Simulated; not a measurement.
# NbCd3: response to strain

NbCd3 is deformed so: equal xx and yy strain of +2 %. What stress and forces result, by LAPW, PAW and all-electron datasets made for the crystal?

Computed with an electronic-structure code (DFT LDA, scalar-relativistic, unless a step's input says otherwise).

**1. The system as given**

The structure is cubic, space group Pm-3m (No. 221). Conventional cell: a = 4.215 Å, b = 4.215 Å, c = 4.215 Å, α = 90.00°, β = 90.00°, γ = 90.00°. Nb (site symmetry m-3m) is surrounded by 12 Cd at 2.98 Å. Cd (site symmetry 4/mmm) has 4 Nb at 2.98 Å and 8 Cd at 2.98 Å as nearest neighbours.

Coordinates:

```cif
data_structure
_symmetry_space_group_name_H-M 'P 1'
_symmetry_Int_Tables_number 1
_cell_length_a 4.2150
_cell_length_b 4.2150
_cell_length_c 4.2150
_cell_angle_alpha 90.000
_cell_angle_beta 90.000
_cell_angle_gamma 90.000
_cell_volume 74.88
loop_
_atom_site_label
_atom_site_type_symbol
_atom_site_fract_x
_atom_site_fract_y
_atom_site_fract_z
_atom_site_occupancy
Nb1 Nb 0.00000 0.00000 0.00000 1
Cd1 Cd 0.00000 0.50000 0.50000 1
Cd2 Cd 0.50000 0.00000 0.50000 1
Cd3 Cd 0.50000 0.50000 0.00000 1
```

Atoms are numbered in the order of the input: Nb1, Cd2, Cd3, Cd4.

**2. The deformed structure**

Space group Pm-3m before, P4/mmm after.

**3. Full-potential LAPW**

Input file input.yaml:

```yaml
crystal:
  lattice:
    - [4.2993, 0.0, 0.0]
    - [0.0, 4.2993, 0.0]
    - [0.0, 0.0, 4.215]
  atoms:
    - { symbol: Nb, position: [0.0, 0.0, 0.0] }
    - { symbol: Cd, position: [0.0, 0.5, 0.5] }
    - { symbol: Cd, position: [0.5, 0.0, 0.5] }
    - { symbol: Cd, position: [0.5, 0.5, 0.0] }
kpoints:
  mp_grid: { grid: [9, 9, 9] }
  band_path:
    path:
      - [0.0, 0.0, 0.0]
      - [0.0, 0.5, 0.0]
      - [0.5, 0.5, 0.0]
      - [0.0, 0.0, 0.0]
      - [0.0, 0.0, 0.5]
      - [0.0, 0.5, 0.5]
      - [0.5, 0.5, 0.5]
      - [0.0, 0.0, 0.5]
      - [0.0, 0.5, 0.0]
    npoints: 5
scf:
  occupations: { method: fermi_dirac, width: 0.08 }
hamiltonian:
  xc: lda
  pseudopotentials: { kind: all_electron, lapw: { basis_error: 0.0005 } }
output:
  forces: true
  stress: true
  eigenvalues: true
```

On the command line:

```sh
> dft run input.yaml --threads 1 --pin off --max-ram 4096MiB --backend cpu --events-out ev --progress --plain --runs-dir out
```

Standard output:

```text
LAPW: plane waves up to 7.853 Å⁻¹, error target 5.0e-4 eV per atom; small_component_spin mean_spin; Nb in spheres of 1.505 Å, 29 of its electrons in bands, Dirac shells []; Cd in spheres of 1.505 Å, 20 of its electrons in bands, Dirac shells []
Engine: dft
Pseudopotentials: kind: all_electron
Pseudopotential: Nb, LAPW, valence charge 29, Koelling and Harmon's equation, gaussian nucleus
Pseudopotential: Cd, LAPW, valence charge 20, Koelling and Harmon's equation, gaussian nucleus
Functional definition: SPW92
  exchange = slater_x
  correlation = pw_c
Crystal: 4 atoms, lattice volume = 77.910 Å³
Basis set: ecut = 234.94618093042484 eV, 619 PW (Γ), exchange–correlation at level 2
Bands: 54, of which v1, the nominal top of the filled ones, is band 45 counted from 1 (44 counted from 0)
Symmetry: 16 space group operations
Space group: P4/mmm (ITA 123), of the structure as read, at distance tolerance 4.3e-5 Å
k-points: 75 of 729
Non-local potential: Nb, projectors of the file, none
Non-local potential: Cd, projectors of the file, none
Initial density: superposition of atomic densities (chi_scale 0.1, normalization cell, long waves kept (reshape's long-wave potential 0.00 eV rms))
Initial wavefunctions: plane waves of lowest kinetic energy (no species holds an atomic orbital)
Functional: x = slater, c = lda
iter 1 solved again at ethr=5.27e-4 eV; its pass at ethr=1.00e-1 eV (dr2=4.69e-1 eV) is discarded
SCF iter   1: F=—  HF=-560133.740485 eV  |F-HF|=—  |Δ(HF+E_count)|=         —  Δρ=2.37e-2  dr2=4.70e-1  ethr=5.27e-4  ⟨swp⟩=2.7  Hψ=25038  notcnv=0
preconditioner: auto → Kerker (q_TF=auto, 2.789 Å⁻¹)  [metal: Δε(μ)=0.051 eV  Ē_g=11.322 eV  σ=0.080 eV  W_gap=0.15  n_scr=26 (ndim 8)  ℏωp=26.9 eV  f_vac=0.000  D(μ)=1.31/eV (n_scr^D=6)]
SCF iter   2: F=—  HF=-560133.005936 eV  |F-HF|=—  |Δ(HF+E_count)|=   7.35e-1  Δρ=1.22e-2  dr2=3.42e-1  ethr=5.27e-4  ⟨swp⟩=2.0  Hψ=12452  notcnv=0
SCF iter   3: F=—  HF=-560132.911777 eV  |F-HF|=—  |Δ(HF+E_count)|=   9.42e-2  Δρ=9.36e-3  dr2=1.31e-1  ethr=3.84e-4  ⟨swp⟩=2.0  Hψ=11569  notcnv=0
SCF iter   4: F=—  HF=-560132.877099 eV  |F-HF|=—  |Δ(HF+E_count)|=         —  Δρ=5.02e-3  dr2=6.26e-2  ethr=1.48e-4  ⟨swp⟩=2.0  Hψ=11301  notcnv=0
the basis was enlarged: its passes take 471.7 KiB over the memory plan, 1 of 1 planned eigensolver slots
SCF iter   5: F=—  HF=-560132.861890 eV  |F-HF|=—  |Δ(HF+E_count)|=   1.52e-2  Δρ=2.61e-3  dr2=1.16e-2  ethr=7.03e-5  ⟨swp⟩=2.0  Hψ=11762  notcnv=0
iter 6 solved again at ethr=1.19e-6 eV; its pass at ethr=1.31e-5 eV (dr2=1.06e-3 eV) is discarded
SCF iter   6: F=—  HF=-560132.857673 eV  |F-HF|=—  |Δ(HF+E_count)|=   4.22e-3  Δρ=8.83e-4  dr2=1.06e-3  ethr=1.19e-6  ⟨swp⟩=2.0  Hψ=20106  notcnv=0
SCF iter   7: F=—  HF=-560132.857233 eV  |F-HF|=—  |Δ(HF+E_count)|=   4.40e-4  Δρ=2.69e-4  dr2=6.77e-5  ethr=1.19e-6  ⟨swp⟩=2.0  Hψ=11771  notcnv=0
SCF iter   8: F=—  HF=-560132.857236 eV  |F-HF|=—  |Δ(HF+E_count)|=   2.87e-6  Δρ=5.19e-5  dr2=4.09e-6  ethr=7.61e-8  ⟨swp⟩=2.0  Hψ=11768  notcnv=0
SCF iter   9: F=—  HF=-560132.857235 eV  |F-HF|=—  |Δ(HF+E_count)|=   5.09e-7  Δρ=2.17e-5  dr2=6.81e-7  ethr=4.60e-9  ⟨swp⟩=2.0  Hψ=11770  notcnv=0
SCF iter  10: F=—  HF=-560132.857235 eV  |F-HF|=—  |Δ(HF+E_count)|=   7.95e-8  Δρ=1.06e-5  dr2=1.91e-7  ethr=7.65e-10  ⟨swp⟩=2.0  Hψ=11768  notcnv=0
SCF iter  11: F=—  HF=-560132.857235 eV  |F-HF|=—  |Δ(HF+E_count)|=   1.75e-8  Δρ=6.27e-6  dr2=6.02e-8  ethr=2.14e-10  ⟨swp⟩=2.0  Hψ=11768  notcnv=0
SCF iter  12: F=-560132.857235 eV  HF=-560132.857235 eV  |F-HF|=2.33e-10  |Δ(HF+E_count)|=   5.34e-8  Δρ=2.03e-6  dr2=2.98e-9  ethr=6.77e-11  ⟨swp⟩=2.0  Hψ=11768  notcnv=0
SCF 1 converged in 12 iterations: F = -560132.857235 eV  dr2 = 2.98e-9
NSCF: frozen V_eff on 41 k-points
SCF converged after 12 iterations
Free energy (F): -560132.857235 eV
Harris-Foulkes:  -560132.857235 eV  (|F-HF|=2.33e-10)
Internal energy: -560132.821847 eV  (E = F + TS)
E sigma→0 (E₀):  -560132.839541 eV
Entropy (-TS):   -0.035388 eV (-8.847 meV/atom)
Fermi energy:    17.244389 eV
--- Per-component energies (eV) ---
  E_band       = -4781.303790
  E_kinetic    = 585256.836828
  E_xc         = -15342.460879
  E_electrostatic = -1130047.197796  (all electrons and nuclei)
  E_smearing   = -0.035388  (= −TS)
  E_closure    = 0.000000  (closes the sum)
  E_atoms      = -560117.406279  (free atoms, spherical and without spin; not in F)
  Σ components = -560132.857235   (vs F -560132.857235, Δ=0.00e0)
  Basis errors (estimates in eV, not in F): energy 9.9e-5 per atom: plane waves 8.2e-5 (4.1e-5 summed), levels above the bands 7.9e-45, relativity 1.9e-9, radial functions 1.7e-5, core shells 4.7e-8; eigenvalues (radial functions only) 1.0e-6; not estimated: angular momenta, meshes, grids; target (lapw.basis_error) 5.0e-4; muffin-tin radii Nb 1.505 Å, Cd 1.505 Å
--- Forces (eV/Å), atoms counted from 1 ---
  atom   1  Nb     0.00000000     0.00000000     0.00000000
  atom   2  Cd    -0.00000000     0.00000000     0.00000000
  atom   3  Cd    -0.00000000    -0.00000000     0.00000000
  atom   4  Cd     0.00000000     0.00000000     0.00000000
  max |Σ_I F_I| component: 6.22e-31 eV/Å
--- Stress (GPa, compression-positive) ---
       -6.876323       0.000000       0.000000
        0.000000      -6.876323       0.000000
        0.000000       0.000000      -5.624323
  P = ⅓ Tr σ = -6.4590 GPa (-64.590 kbar)
--- Band table (eV; the first three rows and the last of 75) ---
  k-point 0: bands = ["-325.6140", "-325.6140", "-325.6111", "-175.8732", "-175.8711", "-175.8539", "-175.8509", "-175.8509", "-84.9441", "-84.9185", "-84.9157", "-46.1172", "-46.0938", "-46.0938", "-46.0585", "-46.0585", "-46.0414", "-46.0401", "-46.0359", "-46.0359", "-37.5748", "-13.6761", "-13.6761", "-13.6595", "7.7682", "7.9641", "7.9641", "7.9925", "8.2219", "8.2554", "8.7916", "8.9292", "8.9292", "8.9556", "9.2991", "9.3322", "9.6714", "9.7525", "9.7807", "9.7807", "16.2152", "16.3648", "17.3695", "17.3695", "17.6560", "18.4160", "18.4823", "18.4823", "22.4726", "22.6910", "22.8870", "24.5414", "24.5414", "24.6813"]
  k-point 1: bands = ["-325.6140", "-325.6140", "-325.6111", "-175.8732", "-175.8711", "-175.8539", "-175.8509", "-175.8509", "-84.9441", "-84.9185", "-84.9157", "-46.1166", "-46.0931", "-46.0931", "-46.0593", "-46.0593", "-46.0414", "-46.0408", "-46.0359", "-46.0359", "-37.5747", "-13.6762", "-13.6762", "-13.6621", "7.8125", "8.0036", "8.0036", "8.0103", "8.2659", "8.2801", "8.9075", "8.9370", "8.9376", "8.9376", "9.3017", "9.3053", "9.6437", "9.7088", "9.7088", "9.7525", "15.7781", "16.2351", "17.1822", "17.1822", "17.7457", "18.4057", "18.7544", "18.7544", "22.1955", "22.4881", "23.6094", "24.6623", "24.6623", "25.0125"]
  k-point 2: bands = ["-325.6140", "-325.6140", "-325.6111", "-175.8732", "-175.8711", "-175.8539", "-175.8509", "-175.8509", "-84.9440", "-84.9186", "-84.9157", "-46.1150", "-46.0909", "-46.0909", "-46.0614", "-46.0614", "-46.0425", "-46.0415", "-46.0360", "-46.0360", "-37.5744", "-13.6764", "-13.6764", "-13.6686", "7.9348", "8.0590", "8.1196", "8.1196", "8.3425", "8.3883", "8.8862", "8.9562", "8.9562", "9.1036", "9.3068", "9.3833", "9.5161", "9.5161", "9.5647", "9.7527", "14.5449", "16.2913", "16.8382", "16.8382", "17.9255", "18.3796", "19.3822", "19.3822", "21.3154", "22.5105", "24.5342", "24.5342", "25.2835", "25.3592"]
  k-point 74: bands = ["-325.6140", "-325.6140", "-325.6111", "-175.8732", "-175.8711", "-175.8539", "-175.8509", "-175.8509", "-84.9439", "-84.9173", "-84.9172", "-46.1287", "-46.0793", "-46.0758", "-46.0758", "-46.0671", "-46.0545", "-46.0352", "-46.0351", "-46.0251", "-37.5735", "-13.6873", "-13.6871", "-13.6745", "8.0947", "8.1097", "8.1331", "8.1546", "8.5674", "8.6207", "8.6468", "8.9382", "8.9851", "8.9983", "9.0971", "9.1272", "9.6156", "9.6264", "9.6729", "13.9233", "14.7633", "14.8275", "15.6210", "16.1423", "16.1794", "16.2213", "18.7256", "18.7767", "20.9164", "21.2305", "21.3397", "21.5842", "29.7701", "29.9369"]
```

It took 2.2 min on 1 thread of Intel Xeon Platinum 8259CL at 2.50GHz (Skylake/Cascade Lake), shared host; peak memory 0.89 GiB.

Result: pressure -6.46 GPa; no gap.

**4. PAW on the default files**

Input file input.yaml:

```yaml
crystal:
  lattice:
    - [4.2993, 0.0, 0.0]
    - [0.0, 4.2993, 0.0]
    - [0.0, 0.0, 4.215]
  atoms:
    - { symbol: Nb, position: [0.0, 0.0, 0.0] }
    - { symbol: Cd, position: [0.0, 0.5, 0.5] }
    - { symbol: Cd, position: [0.5, 0.0, 0.5] }
    - { symbol: Cd, position: [0.5, 0.5, 0.0] }
kpoints:
  mp_grid: { grid: [9, 9, 9] }
scf:
  occupations: { method: fermi_dirac, width: 0.08 }
hamiltonian:
  xc: lda
  pseudopotentials: { kind: paw }
output:
  forces: true
  stress: true
  eigenvalues: true
  efg: { contact_densities: true }
```

On the command line:

```sh
> dft run input.yaml --threads 1 --pin off --max-ram 4096MiB --backend cpu --events-out ev --progress --plain --runs-dir out
```

Standard output:

```text
Nb, Cd: output.efg is read without spin–orbit coupling, which moves field gradients at and beside such atoms by some per cent and up to a factor of two; PAW files take it under magnetization.noncollinear and magnetization.spin_orbit
[... 1 set-up line as earlier in the session ...]
Pseudopotentials: kind: paw
Pseudopotential: Nb, paw, valence charge 13, recommended cutoff 420 eV (normal)
Pseudopotential: Cd, paw, valence charge 20, recommended cutoff 420 eV (normal)
[... 3 set-up lines as earlier in the session ...]
Crystal: 4 atoms, lattice volume = 77.910 Å³
Basis set: ecut = 420 eV, 1519 PW (Γ)
Bands: 44, of which v1, the nominal top of the filled ones, is band 37 counted from 1 (36 counted from 0)
[... 2 set-up lines as earlier in the session ...]
k-points: 75 of 729
Non-local potential: Nb, projectors of the file, l = 0: 3, l = 1: 2, l = 2: 2, l = 3: 1
Non-local potential: Cd, projectors of the file, l = 0: 3, l = 1: 2, l = 2: 2, l = 3: 1
PAW form: soft (Blöchl's): semilocal exchange-correlation on the pseudo side does not see the compensation charge
PAW frozen core: Nb, regenerated for the run's functional, and the local potential with it (the file was generated under x = pbe(κ = 0.804, μ = 0.2195149727645171), c = pbe(β = 0.06672455060314922))
PAW frozen core: Cd, regenerated for the run's functional, and the local potential with it (the file was generated under x = pbe(κ = 0.804, μ = 0.2195149727645171), c = pbe(β = 0.06672455060314922))
PAW one-centre angular grid: Nb, 590 points (default); XC on 64 Gauss nodes
PAW one-centre angular grid: Cd, 590 points (default); XC on 64 Gauss nodes
Initial density: superposition of atomic densities (neutral atoms: chi_scale 0, normalization atom), corrected by the library's trained network
Initial wavefunctions: pseudopotential atomic-orbital guess
[... 1 set-up line as earlier in the session ...]
SCF iter   1: F=—  HF=-28795.913573 eV  |F-HF|=—  |Δ(HF+E_count)|=         —  Δρ=1.16e-2  dr2=1.22e-1  ethr=1.77e-3  ⟨swp⟩=6.2  Hψ=11238  notcnv=0
preconditioner: auto → Kerker (q_TF=auto, 2.699 Å⁻¹)  [metal: Δε(μ)=0.013 eV  Ē_g=10.538 eV  σ=0.080 eV  W_gap=0.04  n_scr=26 (ndim 8)  ℏωp=26.9 eV  f_vac=0.000  D(μ)=1.51/eV (n_scr^D=6)]
SCF iter   2: F=—  HF=-28795.888223 eV  |F-HF|=—  |Δ(HF+E_count)|=   2.54e-2  Δρ=4.37e-3  dr2=1.78e-2  ethr=1.67e-4  ⟨swp⟩=2.6  Hψ=5501  notcnv=0  defer=30
SCF iter   3: F=—  HF=-28795.884135 eV  |F-HF|=—  |Δ(HF+E_count)|=   4.09e-3  Δρ=1.20e-3  dr2=1.61e-3  ethr=2.44e-5  ⟨swp⟩=2.4  Hψ=4770  notcnv=0  defer=30
SCF iter   4: F=—  HF=-28795.883668 eV  |F-HF|=—  |Δ(HF+E_count)|=   4.67e-4  Δρ=3.62e-4  dr2=2.86e-4  ethr=2.21e-6  ⟨swp⟩=2.0  Hψ=4997  notcnv=0  defer=30
SCF iter   5: F=—  HF=-28795.883597 eV  |F-HF|=—  |Δ(HF+E_count)|=   7.12e-5  Δρ=1.88e-4  dr2=3.33e-5  ethr=3.91e-7  ⟨swp⟩=2.5  Hψ=4669  notcnv=0  defer=30
SCF iter   6: F=—  HF=-28795.883580 eV  |F-HF|=—  |Δ(HF+E_count)|=   1.62e-5  Δρ=4.27e-5  dr2=1.67e-6  ethr=4.56e-8  ⟨swp⟩=2.0  Hψ=4767  notcnv=0  defer=30
SCF iter   7: F=-28795.883580 eV  HF=-28795.883580 eV  |F-HF|=6.12e-9  |Δ(HF+E_count)|=   2.75e-7  Δρ=9.57e-6  dr2=6.86e-8  ethr=1.37e-10  ⟨swp⟩=5.7  Hψ=12695  notcnv=0
SCF 1 converged in 7 iterations: F = -28795.883580 eV  dr2 = 6.86e-8
SCF converged after 7 iterations
Free energy (F): -28795.883580 eV
Harris-Foulkes:  -28795.883580 eV  (|F-HF|=6.12e-9)
Internal energy: -28795.848160 eV  (E = F + TS)
E sigma→0 (E₀):  -28795.865870 eV
Entropy (-TS):   -0.035420 eV (-8.855 meV/atom)
Fermi energy:    15.799188 eV
--- Per-component energies (eV) ---
  E_band       = -1175.484438
  E_kinetic    = 1907.706839
  E_local      = -9294.688371  (includes V_loc(G=0)·N_el)
  E_nonlocal   = 241.878119
  E_hartree    = 4286.412697
  E_xc         = -702.556922
  E_vxc        = -878.894076  (∫ρ·V_xc dr)
  E_paw        = -14800.913863  (= ΣΔE_a)
  E_vpaw       = -1724.320159  (= ΣTr[D̂ρ^β])
  E_aug_tail   = 0.000039  (compensation charges beyond the density's cutoff)
  E_ewald      = -10436.412099
  E_core_change = 2.725401  (= ΣΔE_core)
  E_smearing   = -0.035420  (= −TS)
  E_closure    = 0.000000  (closes the sum)
  Σ components = -28795.883580   (vs F -28795.883580, Δ=0.00e0)
--- Forces (eV/Å), atoms counted from 1 ---
  atom   1  Nb     0.00000000    -0.00000000     0.00000000
  atom   2  Cd     0.00000000    -0.00000000     0.00000000
  atom   3  Cd     0.00000000    -0.00000000     0.00000000
  atom   4  Cd     0.00000000     0.00000000     0.00000000
  max |Σ_I F_I| component: 1.87e-28 eV/Å
--- Stress (GPa, compression-positive) ---
       -6.881602       0.000000       0.000000
        0.000000      -6.881602       0.000000
        0.000000       0.000000      -5.628959
  P = ⅓ Tr σ = -6.4641 GPa (-64.641 kbar)
--- PAW observables at the nuclei: V_zz in 10²¹ V/m², potentials from the cell's mean, atoms counted from 1 ---
  atom   1  Nb V_zz =    -0.814966   η = 0.0000   by run symmetry: allowed
            electrostatic potential = -6141.712762 V   contact ρ = 538553.526792 e/Å³
  atom   2  Cd V_zz =   +10.893065   η = 0.0329   by run symmetry: allowed
            electrostatic potential = -7712.520860 V   contact ρ = 1031765.079120 e/Å³
  atom   3  Cd V_zz =   +10.893065   η = 0.0329   by run symmetry: allowed
            electrostatic potential = -7712.520860 V   contact ρ = 1031765.079120 e/Å³
  atom   4  Cd V_zz =   +10.997794   η = 0.0000   by run symmetry: allowed
            electrostatic potential = -7712.490964 V   contact ρ = 1031764.522179 e/Å³
--- Band table (eV; the first three rows and the last of 75) ---
  k-point 0: bands = ["-86.4298", "-86.4042", "-86.4014", "-47.5935", "-47.5689", "-47.5689", "-47.5315", "-47.5315", "-47.5139", "-47.5129", "-47.5084", "-47.5084", "-39.0272", "-15.1305", "-15.1305", "-15.1137", "6.3186", "6.5153", "6.5153", "6.5440", "6.7751", "6.8085", "7.3475", "7.4800", "7.4800", "7.5065", "7.8468", "7.8797", "8.2218", "8.3000", "8.3279", "8.3279", "14.7683", "14.9180", "15.9261", "15.9261", "16.2126", "16.9688", "17.0351", "17.0351", "21.0238", "21.2440", "21.4393", "23.0988"]
  k-point 1: bands = ["-86.4298", "-86.4042", "-86.4014", "-47.5929", "-47.5682", "-47.5682", "-47.5322", "-47.5322", "-47.5139", "-47.5136", "-47.5084", "-47.5084", "-39.0271", "-15.1306", "-15.1306", "-15.1163", "6.3629", "6.5547", "6.5547", "6.5617", "6.8191", "6.8332", "7.4633", "7.4879", "7.4884", "7.4884", "7.8494", "7.8528", "8.1942", "8.2562", "8.2562", "8.3001", "14.3324", "14.7884", "15.7381", "15.7381", "16.3008", "16.9586", "17.3079", "17.3079", "20.7499", "21.0397", "22.1616", "23.2193"]
  k-point 2: bands = ["-86.4297", "-86.4043", "-86.4014", "-47.5915", "-47.5662", "-47.5662", "-47.5342", "-47.5342", "-47.5152", "-47.5140", "-47.5084", "-47.5084", "-39.0268", "-15.1308", "-15.1308", "-15.1228", "6.4850", "6.6103", "6.6706", "6.6706", "6.8955", "6.9412", "7.4374", "7.5069", "7.5069", "7.6545", "7.8544", "7.9360", "8.0641", "8.0641", "8.1154", "8.3003", "13.1001", "14.8449", "15.3937", "15.3937", "16.4798", "16.9328", "17.9363", "17.9363", "19.8710", "21.0623", "23.0895", "23.0895"]
  k-point 74: bands = ["-86.4296", "-86.4030", "-86.4029", "-47.6051", "-47.5557", "-47.5480", "-47.5480", "-47.5434", "-47.5266", "-47.5077", "-47.5076", "-47.4973", "-39.0259", "-15.1417", "-15.1415", "-15.1287", "6.6472", "6.6609", "6.6841", "6.7055", "7.1186", "7.1719", "7.1979", "7.4866", "7.5335", "7.5467", "7.6479", "7.6780", "8.1645", "8.1753", "8.2216", "12.4776", "13.3165", "13.3806", "14.1763", "14.6985", "14.7356", "14.7763", "17.2789", "17.3301", "19.4694", "19.7831", "19.8923", "20.1369"]
```

Run time: 16 s. Hardware: 1 thread of Intel Xeon Platinum 8259CL at 2.50GHz (Skylake/Cascade Lake), shared host; peak memory 0.56 GiB.

In short: pressure -6.46 GPa; no gap; Vzz Nb1 -0.81 (η = 0.00), Cd2 10.89 (η = 0.03), Cd4 11.00 (η = 0.00) (10²¹ V/m²).

(Continued in part 2 of 2.)
